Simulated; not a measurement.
# SiC: optics and band edges, part 2 of 3

Aim: levels on a fine mesh, and what follows from them: optical spectra of independent particles, band edges or the Fermi surface. Runs: cell and atoms relaxed (PAW); reference run (PAW); unstrained (PAW); all lengths changed by -0.5 % (PAW); all lengths changed by +0.5 % (PAW); z strained by -0.5 %, x and y held (PAW); z strained by +0.5 %, x and y held (PAW); equal xy, yz and zx engineering shears of -0.5 % (PAW); equal xy, yz and zx engineering shears of +0.5 % (PAW).

DFT LDA. Earlier steps stand in the parts before.

### Step 4. Reference run, fine mesh, PAW

input.yaml reads:

```yaml
crystal:
  lattice:
    - [3.05636176261, 0.0, 0.0]
    - [-1.5281808813, 2.64688692958, 0.0]
    - [0.0, 0.0, 5.01591344816]
  atoms:
    - { symbol: Si, position: [0.333333333333, 0.666666666667, 0.00459563708] }
    - { symbol: Si, position: [0.666666666667, 0.333333333333, 0.50459563708] }
    - { symbol: C, position: [0.333333333333, 0.666666666667, 0.38040436292] }
    - { symbol: C, position: [0.666666666667, 0.333333333333, 0.88040436292] }
kpoints:
  mp_grid: { grid: [8, 8, 4] }
scf:
  occupations: { method: fixed }
hamiltonian:
  xc: lda
  pseudopotentials: { kind: paw }
output:
  forces: true
  stress: true
  eigenvalues: true
  eigenstates:
    nscf_kmesh: { grid: [12, 12, 8] }
    de_dk: true
    e_range: [-9, 12.13094585198]
  optics:
    e_range: [0, 30]
    de: 0.2
    sigma: 0.25
    bands: { spectra_wanted_up_to: 30 }
    nscf_kmesh: { grid: [12, 12, 8] }
checkpoint:
  write: ck
  write_wavefunctions: false
```

Command:

```
dft run input.yaml --threads 2 --pin off --max-ram 6144MiB --backend cpu --events-out ev --progress --plain --runs-dir out
```

Log:

```text
Engine: dft
Pseudopotentials: kind: paw
Pseudopotential: Si, paw, valence charge 4, recommended cutoff 420 eV (normal), Si.paw
Pseudopotential: C, paw, valence charge 4, recommended cutoff 420 eV (normal), C.paw
Functional definition: SPW92
  exchange = slater_x
  correlation = pw_c
Crystal: 4 atoms, lattice volume = 40.578 Å³
Basis set: ecut = 420 eV, 785 PW (Γ)
Bands: 12, of which v1, the nominal top of the filled ones, is band 8 counted from 1 (7 counted from 0)
Symmetry: 12 space group operations
Space group: P63mc (ITA 186), of the structure as read, at distance tolerance 3.4e-5 Å
k-points: 30 of 256 (time reversal used)
Non-local potential: Si, projectors of the file, l = 0: 2, l = 1: 2, l = 2: 2
Non-local potential: C, projectors of the file, l = 0: 2, l = 1: 2, l = 2: 1
PAW form: soft (Blöchl's): semilocal exchange-correlation on the pseudo side does not see the compensation charge
PAW frozen core: Si, regenerated for the run's functional, and the local potential with it (the file was generated under x = pbe(κ = 0.804, μ = 0.2195149727645171), c = pbe(β = 0.06672455060314922))
PAW frozen core: C, regenerated for the run's functional, and the local potential with it (the file was generated under x = pbe(κ = 0.804, μ = 0.2195149727645171), c = pbe(β = 0.06672455060314922))
PAW one-centre angular grid: Si, 110 points (default); XC on 64 Gauss nodes
PAW one-centre angular grid: C, 110 points (default); XC on 64 Gauss nodes
Initial density: superposition of atomic densities (neutral atoms: chi_scale 0, normalization atom), corrected by the library's trained network
Initial wavefunctions: pseudopotential atomic-orbital guess
Functional: x = slater, c = lda
SCF iter   1: F=—  HF=-1704.399482 eV  |F-HF|=—  |Δ(HF+E_count)|=         —  Δρ=7.73e-3  dr2=2.51e-2  ethr=1.77e-3  ⟨swp⟩=4.3  Hψ=2079  notcnv=0  defer=57
preconditioner: auto → none  [insulator: Δε(μ)=2.313 eV  Ē_g=11.908 eV  n_scr=2 (ndim 8)  ℏωp=23.3 eV  f_vac=0.000  ε∞_Penn≈4.8]
SCF iter   2: F=—  HF=-1704.392553 eV  |F-HF|=—  |Δ(HF+E_count)|=   6.93e-3  Δρ=3.45e-3  dr2=2.20e-3  ethr=1.57e-4  ⟨swp⟩=2.9  Hψ=865  notcnv=0  defer=59
SCF iter   3: F=—  HF=-1704.391963 eV  |F-HF|=—  |Δ(HF+E_count)|=   5.90e-4  Δρ=1.42e-3  dr2=3.41e-4  ethr=1.38e-5  ⟨swp⟩=2.6  Hψ=633  notcnv=0  defer=58
SCF iter   4: F=—  HF=-1704.391879 eV  |F-HF|=—  |Δ(HF+E_count)|=   8.44e-5  Δρ=3.50e-4  dr2=2.12e-5  ethr=2.13e-6  ⟨swp⟩=1.0  Hψ=360  notcnv=0  defer=4
SCF iter   5: F=—  HF=-1704.391873 eV  |F-HF|=—  |Δ(HF+E_count)|=   6.30e-6  Δρ=3.51e-5  dr2=2.25e-7  ethr=1.32e-7  ⟨swp⟩=2.0  Hψ=552  notcnv=0
SCF iter   6: F=—  HF=-1704.391880 eV  |F-HF|=—  |Δ(HF+E_count)|=   6.91e-6  Δρ=3.35e-6  dr2=1.71e-9  ethr=1.41e-9  ⟨swp⟩=2.0  Hψ=559  notcnv=0
SCF iter   7: F=—  HF=-1704.391880 eV  |F-HF|=—  |Δ(HF+E_count)|=  3.37e-11  Δρ=2.56e-7  dr2=1.07e-11  ethr=1.07e-11  ⟨swp⟩=2.5  Hψ=597  notcnv=0
SCF iter   8: F=-1704.391880 eV  HF=-1704.391880 eV  |F-HF|=4.55e-13  |Δ(HF+E_count)|=  1.82e-12  Δρ=1.93e-8  dr2=8.73e-14  ethr=1.00e-12  ⟨swp⟩=5.9  Hψ=1809  notcnv=0
SCF 1 converged in 8 iterations: F = -1704.391880 eV  dr2 = 8.73e-14
NSCF: frozen V_eff on 95 k-points
Optics k sum: 0 of 95 k-points
[...]
NSCF: frozen V_eff on 95 k-points
output.optics: what the bands over the 43 summed would add to eps1, eps2 and the energy-loss function is held between a lower and an upper bound (6 Lanczos steps). eps1, eps2 and their loss function (loss_summed_bands) are given on every row as the summed bands alone make them. Along an axis, on a row where the two bounds hold the loss function to about 1 % of the greater of itself and 0.5 % of |1/eps|, its cell (loss_completed) is given, with the completed eps1 and eps2 that it is formed of (a cell that is left empty reads nan in the table and null in the record). The two bounds hold it so along every axis on all 151 rows up to 30.000 eV. The run works to bound the rows up to 30.000 eV and no higher ones: a peak of the loss function over that energy may be left empty with no warning. To have the run work for it, set output.optics.bands.spectra_wanted_up_to to a higher energy. perfect_screening_sum, loss_f_sum_n_eff and, beside carriers, perfect_screening_limit are those of loss_summed_bands: over the bounded function the two sums would run over rows that are not all bounded, and lack what the bands left out lay past the top of the energy grid. Bounded is said of the bands left out alone, which are those that the basis at basis.ecutwfc holds: it says nothing of that cutoff, of the k-point mesh, of what the sum inside its cells errs by (eps2_relative_error), of the factors of all_electron_strengths, nor of how far the SCF is converged. The bands left out are taken at the k-points, and what their mean over the points' cells stands off that by is in neither bound: the run's estimate of it, which the test of a row counts in, is 0.06 % of |eps| at the most among the values given; where the mean stood off by over 0.5 % the points' spread read 0.1 to 3 times that
SCF converged after 8 iterations
Free energy (F): -1704.391880 eV
Harris-Foulkes:  -1704.391880 eV  (|F-HF|=4.55e-13)
Internal energy: -1704.391880 eV  (E = F + TS)
E sigma→0 (E₀):  -1704.391880 eV
Fermi energy:    9.639504 eV
--- Per-component energies (eV) ---
  E_band       = 57.312644
  E_kinetic    = 273.704760
  E_local      = -211.951289  (includes V_loc(G=0)·N_el)
  E_nonlocal   = 108.323383
  E_hartree    = 64.084035
  E_xc         = -210.217253
  E_vxc        = -219.763160  (∫ρ·V_xc dr)
  E_paw        = -1156.145828  (= ΣΔE_a)
  E_vpaw       = -21.169149  (= ΣTr[D̂ρ^β])
  E_aug_tail   = 0.000030  (compensation charges beyond the density's cutoff)
  E_ewald      = -572.484044
  E_core_change = 0.294326  (= ΣΔE_core)
  E_smearing   = -0.000000  (= −TS)
  E_closure    = 0.000000  (closes the sum)
  Σ components = -1704.391880   (vs F -1704.391880, Δ=0.00e0)
--- Forces (eV/Å), atoms counted from 1 ---
  atom   1  Si    -0.00000000    -0.00000000    -0.00223328
  atom   2  Si     0.00000000     0.00000000    -0.00223328
  atom   3  C      0.00000000     0.00000000     0.00222847
  atom   4  C     -0.00000000    -0.00000000     0.00222847
  max |Σ_I F_I| component: 9.61e-6 eV/Å
--- Stress (GPa, compression-positive) ---
        0.014912      -0.000000       0.000000
       -0.000000       0.014912      -0.000000
        0.000000      -0.000000      -0.023093
  P = ⅓ Tr σ = 0.0022 GPa (0.022 kbar)
--- Band table (eV; the first three rows and the last of 30) ---
  k-point 0: bands = ["-5.9962", "-2.3081", "0.8136", "8.3145", "8.3145", "9.5259", "9.6395", "9.6395", "14.5561", "16.0450", "16.3153", "16.3153"]
  k-point 1: bands = ["-5.6861", "-3.3842", "2.3863", "8.0328", "8.4837", "8.4837", "9.4169", "9.4169", "14.8338", "16.4330", "16.4330", "16.7494"]
  k-point 2: bands = ["-4.7774", "-4.7774", "5.1841", "5.1841", "8.9238", "8.9238", "8.9238", "8.9238", "15.6311", "15.6311", "16.9964", "16.9964"]
  k-point 29: bands = ["-1.1754", "-1.1754", "1.7457", "1.7457", "4.2974", "4.2974", "7.8321", "7.8321", "14.4405", "14.4405", "15.9711", "15.9711"]
--- Fermi surface from the table of eigenstates not read: on its mesh, or on one of the eight of every second point, the electrons fill whole bands (an insulator's do; a metal wants a denser output.eigenstates.nscf_kmesh) ---
```

Wall time 68 s (2 threads of Arm Neoverse V1, shared host); peak memory 0.72 GiB.

Dielectric function (mesh 12×12×8, lines of 0.25 eV; smoothed further over energy, so single values depart from the program's file; independent particles, no excitons); n, R and the loss function are for light polarised along x:

```
E (eV)  Re εxx  Im εxx  Re εzz  Im εzz     n      R   loss
   1.0    7.34    0.00    7.71    0.00  2.71  0.212  0.000
   2.2    7.86    0.00    8.30    0.00  2.80  0.225  0.000
   3.4    9.07    0.00    9.77    0.00  3.01  0.252  0.000
   4.6   12.78    0.33   15.25    0.42  3.58  0.317  0.002
   5.8   19.93   11.01   14.44   15.55  4.62  0.440  0.021
   7.0   -0.69   17.22    1.76   12.54  2.88  0.520  0.058
   8.2   -0.78   13.56   -2.51   13.95  2.53  0.485  0.074
   9.4   -4.83    8.64   -5.46    6.77  1.59  0.548  0.088
  10.6   -4.18    4.55   -3.84    4.31  1.00  0.565  0.119
  11.8   -3.27    3.17   -3.17    2.90  0.80  0.552  0.153
  13.0   -2.60    2.08   -2.55    2.01  0.60  0.564  0.188
  14.2   -2.02    1.39   -2.06    1.30  0.47  0.576  0.231
  15.4   -1.54    0.98   -1.45    0.85  0.38  0.577  0.294
  16.6   -1.16    0.65   -1.03    0.63  0.29  0.598  0.370
  17.8   -0.81    0.46   -0.74    0.50  0.25  0.595  0.529
  19.0   -0.54    0.34   -0.47    0.37  0.22  0.572  0.837
  20.2   -0.29    0.23   -0.26    0.32  0.20  0.542  1.714
  21.4   -0.08    0.19   -0.13    0.24  0.26  0.405  4.456
  22.6    0.08    0.22    0.02    0.21  0.40  0.217  4.052
  23.8    0.17    0.24    0.12    0.20  0.49  0.144  2.724
  25.0    0.22    0.22    0.21    0.17  0.51  0.122  2.310
  26.2    0.28    0.17    0.29    0.14  0.55  0.091  1.541
  27.4    0.37    0.14    0.38    0.11  0.62  0.061  0.917
  28.6    0.42    0.15    0.49    0.14  0.66  0.047  0.742
  29.8    0.46    0.15    0.48    0.16  0.69  0.038  0.639
```

On the fine mesh the gap is 2.131 eV and the least direct gap 3.920 eV.

### Step 5. Reference run, band extrema, PAW

input.yaml reads:

```yaml
crystal:
  lattice:
    - [3.05636176261, 0.0, 0.0]
    - [-1.5281808813, 2.64688692958, 0.0]
    - [0.0, 0.0, 5.01591344816]
  atoms:
    - { symbol: Si, position: [0.333333333333, 0.666666666667, 0.00459563708] }
    - { symbol: Si, position: [0.666666666667, 0.333333333333, 0.50459563708] }
    - { symbol: C, position: [0.333333333333, 0.666666666667, 0.38040436292] }
    - { symbol: C, position: [0.666666666667, 0.333333333333, 0.88040436292] }
kpoints:
  mp_grid: { grid: [8, 8, 4] }
scf:
  occupations: { method: fixed }
hamiltonian:
  xc: lda
  pseudopotentials: { kind: paw }
output:
  eigenstates:
    kpoints:
      - [0.333333333, 0.333333333, 0.0]
      - [0.335765509, 0.332117246, 0.0]
      - [0.338197684, 0.330901158, 0.0]
      - [0.343062035, 0.328468983, 0.0]
      - [0.330901158, 0.334549421, 0.0]
      - [0.328468983, 0.335765509, 0.0]
      - [0.323604632, 0.338197684, 0.0]
      - [0.333333333, 0.335439659, 0.0]
      - [0.333333333, 0.337545985, 0.0]
      - [0.333333333, 0.341758636, 0.0]
      - [0.333333333, 0.331227008, 0.0]
      - [0.333333333, 0.329120682, 0.0]
      - [0.333333333, 0.324908031, 0.0]
      - [0.333333333, 0.333333333, 0.003991537]
      - [0.333333333, 0.333333333, 0.007983074]
      - [0.333333333, 0.333333333, 0.015966148]
      - [0.333333333, 0.333333333, -0.003991537]
      - [0.333333333, 0.333333333, -0.007983074]
      - [0.333333333, 0.333333333, -0.015966148]
      - [0.335053141, 0.333962827, 0.0]
      - [0.336772949, 0.33459232, 0.0]
      - [0.340212564, 0.335851307, 0.0]
      - [0.331613526, 0.33270384, 0.0]
      - [0.329893718, 0.332074347, 0.0]
      - [0.326454102, 0.33081536, 0.0]
      - [0.335053141, 0.332473429, 0.002822443]
      - [0.336772949, 0.331613526, 0.005644886]
      - [0.340212564, 0.329893718, 0.011289772]
      - [0.331613526, 0.334193237, -0.002822443]
      - [0.329893718, 0.335053141, -0.005644886]
      - [0.326454102, 0.336772949, -0.011289772]
      - [0.333333333, 0.334822731, 0.002822443]
      - [0.333333333, 0.336312128, 0.005644886]
      - [0.333333333, 0.339290922, 0.011289772]
      - [0.33473755, 0.333847312, 0.002304515]
      - [0.336141768, 0.334361292, 0.00460903]
      - [0.338950202, 0.33538925, 0.00921806]
      - [0.331929116, 0.332819354, -0.002304515]
      - [0.330524899, 0.332305375, -0.00460903]
      - [0.327716465, 0.331277417, -0.00921806]
      - [0.0, -0.5, 0.0]
      - [0.002432175, -0.501216088, 0.0]
      - [0.004864351, -0.502432175, 0.0]
      - [0.009728702, -0.504864351, 0.0]
      - [0.0, -0.497893674, 0.0]
      - [0.0, -0.495787349, 0.0]
      - [0.0, -0.491574697, 0.0]
      - [0.0, -0.5, 0.003991537]
      - [0.0, -0.5, 0.007983074]
      - [0.0, -0.5, 0.015966148]
      - [0.001719808, -0.499370507, 0.0]
      - [0.003439615, -0.498741013, 0.0]
      - [0.006879231, -0.497482027, 0.0]
      - [0.001719808, -0.500859904, 0.002822443]
      - [0.003439615, -0.501719808, 0.005644886]
      - [0.006879231, -0.503439615, 0.011289772]
      - [0.0, -0.498510603, 0.002822443]
      - [0.0, -0.497021206, 0.005644886]
      - [0.0, -0.494042411, 0.011289772]
      - [0.001404217, -0.499486021, 0.002304515]
      - [0.002808434, -0.498972042, 0.00460903]
      - [0.005616869, -0.497944083, 0.00921806]
      - [0.0, 0.0, 0.0]
      - [0.002432175, -0.001216088, 0.0]
      - [0.004864351, -0.002432175, 0.0]
      - [0.009728702, -0.004864351, 0.0]
      - [0.0, 0.002106326, 0.0]
      - [0.0, 0.004212651, 0.0]
      - [0.0, 0.008425303, 0.0]
      - [0.0, 0.0, 0.003991537]
      - [0.0, 0.0, 0.007983074]
      - [0.0, 0.0, 0.015966148]
      - [0.001719808, 0.000629493, 0.0]
      - [0.003439615, 0.001258987, 0.0]
      - [0.006879231, 0.002517973, 0.0]
      - [0.001719808, -0.000859904, 0.002822443]
      - [0.003439615, -0.001719808, 0.005644886]
      - [0.006879231, -0.003439615, 0.011289772]
      - [0.0, 0.001489397, 0.002822443]
      - [0.0, 0.002978794, 0.005644886]
      - [0.0, 0.005957589, 0.011289772]
      - [0.001404217, 0.000513979, 0.002304515]
      - [0.002808434, 0.001027958, 0.00460903]
      - [0.005616869, 0.002055917, 0.00921806]
    de_dk: true
    e_range: [-3, 5.130528192868]
checkpoint:
  read: ck
  post_process_only: true
```

Command:

```
dft run input.yaml --threads 2 --pin off --max-ram 6144MiB --backend cpu --events-out ev --progress --plain --runs-dir out
```

Log, shortened:

```text
[...]
[... 4 set-up lines as earlier in the session ...]
[...]
Crystal: 4 atoms, lattice volume = 40.578 Å³
Basis set: ecut = 420 eV, 785 PW (Γ)
Bands: 12, of which v1, the nominal top of the filled ones, is band 8 counted from 1 (7 counted from 0)
[...]
Frozen density: held to its close (this run's Kohn–Sham map moves it by 0.753 times the closing residual that it is held to, a close tighter than 2.5e-8 e/Å³ being held as that figure; up to 4 times is held)
Free energy (F): -1704.391880 eV
[...]
E sigma→0 (E₀):  -1704.391880 eV
Fermi energy:    9.639504 eV
[...]
--- Band table (eV; the first three rows and the last of 30) ---
  k-point 0: bands = ["-5.9962", "-2.3081", "0.8136", "8.3145", "8.3145", "9.5259", "9.6395", "9.6395", "14.5561", "16.0450", "16.3153", "16.3153"]
[...]
```

Wall time 2.3 s (2 threads of Arm Neoverse V1, shared host); peak memory 0.24 GiB.

Band extrema and masses (electron masses, negative for holes; branches count from the edge):

```
      side  k  valleys  level (eV)  direction  branch    mass
conduction  K        2       2.131        100       1   0.428
conduction  K        2       2.131        010       1   0.428
conduction  K        2       2.131        001       1   0.260
conduction  K        2       2.131        110       1   0.428
conduction  K        2       2.131        111       1   0.352
conduction  M        3       2.717        100       1   0.138
conduction  M        3       2.717        010       1   0.950
conduction  M        3       2.717        001       1   1.066
conduction  M        3       2.717        110       1   0.242
conduction  M        3       2.717        111       1   0.326
   valence  Γ        1       0.000        100       1  -2.558
   valence  Γ        1       0.000        100       2  -0.334
   valence  Γ        1      -0.114        100       3  -1.424
   valence  Γ        1       0.000        010       1  -2.560
   valence  Γ        1       0.000        010       2  -0.334
   valence  Γ        1      -0.114        010       3  -1.424
   valence  Γ        1       0.000        001       1  -1.557
   valence  Γ        1       0.000        001       2  -1.557
   valence  Γ        1      -0.114        001       3  -0.207
   valence  Γ        1       0.000        110       1  -2.558
   valence  Γ        1       0.000        110       2  -0.334
   valence  Γ        1      -0.114        110       3  -1.424
   valence  Γ        1       0.000        111       1  -2.107
   valence  Γ        1       0.000        111       2  -0.452
   valence  Γ        1      -0.114        111       3  -0.480
```

### Step 6. Unstrained, PAW

input.yaml reads:

```yaml
crystal:
  lattice:
    - [3.05636176261, 0.0, 0.0]
    - [-1.5281808813, 2.64688692958, 0.0]
    - [0.0, 0.0, 5.01591344816]
  atoms:
    - { symbol: Si, position: [0.333333333333, 0.666666666667, 0.00459563708] }
    - { symbol: Si, position: [0.666666666667, 0.333333333333, 0.50459563708] }
    - { symbol: C, position: [0.333333333333, 0.666666666667, 0.38040436292] }
    - { symbol: C, position: [0.666666666667, 0.333333333333, 0.88040436292] }
kpoints:
  mp_grid: { grid: [8, 8, 4] }
scf:
  occupations: { method: fixed }
  convergence: { dr2_threshold: 1.0e-10 }
hamiltonian:
  xc: lda
  pseudopotentials: { kind: paw }
output:
  forces: true
  stress: true
  eigenstates:
    kpoints:
      - [0.0, 0.0, 0.0]
      - [-0.666666667, 0.333333333, 0.0]
      - [0.5, -0.5, 0.0]
      - [0.0, 0.5, 0.0]
      - [0.5, 0.0, 0.0]
      - [0.0, 0.0, -0.5]
      - [-0.5, 0.0, -0.5]
      - [-0.5, 0.5, -0.5]
      - [0.0, -0.5, -0.5]
  eigenvalues: true
```

Command:

```
dft run input.yaml --threads 2 --pin off --max-ram 6144MiB --backend cpu --events-out ev --progress --plain --runs-dir out
```

Log, shortened:

```text
[...]
[... 4 set-up lines as earlier in the session ...]
[...]
Crystal: 4 atoms, lattice volume = 40.578 Å³
Basis set: ecut = 420 eV, 785 PW (Γ)
Bands: 12, of which v1, the nominal top of the filled ones, is band 8 counted from 1 (7 counted from 0)
[...]
  atom   4  C     -0.00000000    -0.00000000     0.00222986
[...]
--- Stress (GPa, compression-positive) ---
        0.014895      -0.000000       0.000000
       -0.000000       0.014895      -0.000000
        0.000000      -0.000000      -0.023093
  P = ⅓ Tr σ = 0.0022 GPa (0.022 kbar)
--- Band table (eV; the first three rows and the last of 30) ---
  k-point 0: bands = ["-5.9962", "-2.3081", "0.8136", "8.3145", "8.3145", "9.5259", "9.6395", "9.6395", "14.5561", "16.0450", "16.3153", "16.3153"]
[...]
```

Run time: 1.3 s. Hardware: 2 threads of Arm Neoverse V1, shared host; peak memory 0.28 GiB.

Gap on the 8×8×4 mesh: 2.3922 eV.

### Step 7. All lengths changed by -0.5 %, PAW

Edit input.yaml of step 6 so:

```diff
@@ -2,5 +2,5 @@
   lattice:
-    - [3.05636176261, 0.0, 0.0]
-    - [-1.5281808813, 2.64688692958, 0.0]
-    - [0.0, 0.0, 5.01591344816]
+    - [3.0410799538, 0.0, 0.0]
+    - [-1.5205399769, 2.63365249493, 0.0]
+    - [0.0, 0.0, 4.99083388092]
   atoms:
@@ -32,2 +32,4 @@
       - [0.0, -0.5, -0.5]
-  eigenvalues: true
+relax:
+  f_tol: 0.002
+  max_steps: 30
```

Command:

```
dft run input.yaml --threads 2 --pin off --max-ram 6144MiB --backend cpu --events-out ev --progress --plain --runs-dir out
```

Log, shortened:

```text
[...]
[... 4 set-up lines as earlier in the session ...]
[...]
Crystal: 4 atoms, lattice volume = 39.972 Å³
Basis set: ecut = 420 eV, 785 PW (Γ)
Bands: 12, of which v1, the nominal top of the filled ones, is band 8 counted from 1 (7 counted from 0)
[...]
--- Relaxed structure (1 steps of the walk, 1 accepted, 0 SCFs on fresh bases) ---
  F+E_penalty+E_count = -1704.38522361 eV   max|allowed force component| = 4.020e-4 eV/Å
  atoms:
    - { symbol: Si, position: [0.33333333333333337, 0.6666666666666667, 0.00459563708] }
    - { symbol: Si, position: [0.6666666666666667, 0.33333333333333337, 0.50459563708] }
    - { symbol: C, position: [0.33333333333333337, 0.6666666666666667, 0.38040436292] }
    - { symbol: C, position: [0.6666666666666667, 0.33333333333333337, 0.88040436292] }
```

Run time: 1.4 s. Hardware: 2 threads of Arm Neoverse V1, shared host; peak memory 0.29 GiB.

Gap on the 8×8×4 mesh: 2.3705 eV.

### Step 8. All lengths changed by +0.5 %, PAW

Edit input.yaml of step 7 so:

```diff
@@ -2,5 +2,5 @@
   lattice:
-    - [3.0410799538, 0.0, 0.0]
-    - [-1.5205399769, 2.63365249493, 0.0]
-    - [0.0, 0.0, 4.99083388092]
+    - [3.07164357142, 0.0, 0.0]
+    - [-1.53582178571, 2.66012136422, 0.0]
+    - [0.0, 0.0, 5.0409930154]
   atoms:
```

Command:

```
dft run input.yaml --threads 2 --pin off --max-ram 6144MiB --backend cpu --events-out ev --progress --plain --runs-dir out
```

Log, shortened:

```text
[...]
[... 4 set-up lines as earlier in the session ...]
[...]
Crystal: 4 atoms, lattice volume = 41.190 Å³
Basis set: ecut = 420 eV, 785 PW (Γ)
Bands: 12, of which v1, the nominal top of the filled ones, is band 8 counted from 1 (7 counted from 0)
[...]
  F+E_penalty+E_count = -1704.38533616 eV   max|allowed force component| = 2.493e-6 eV/Å
  atoms:
    - { symbol: Si, position: [0.33333333333333337, 0.6666666666666667, 0.004568103965065923] }
    - { symbol: Si, position: [0.6666666666666667, 0.33333333333333337, 0.504568103965066] }
    - { symbol: C, position: [0.33333333333333337, 0.6666666666666667, 0.38043189603493416] }
    - { symbol: C, position: [0.6666666666666667, 0.33333333333333337, 0.8804318960349342] }
```

It took 2.3 s on 2 threads of Arm Neoverse V1, shared host; peak memory 0.29 GiB.

Gap on the 8×8×4 mesh: 2.4153 eV.

(Part 2 of 3 ends here.)
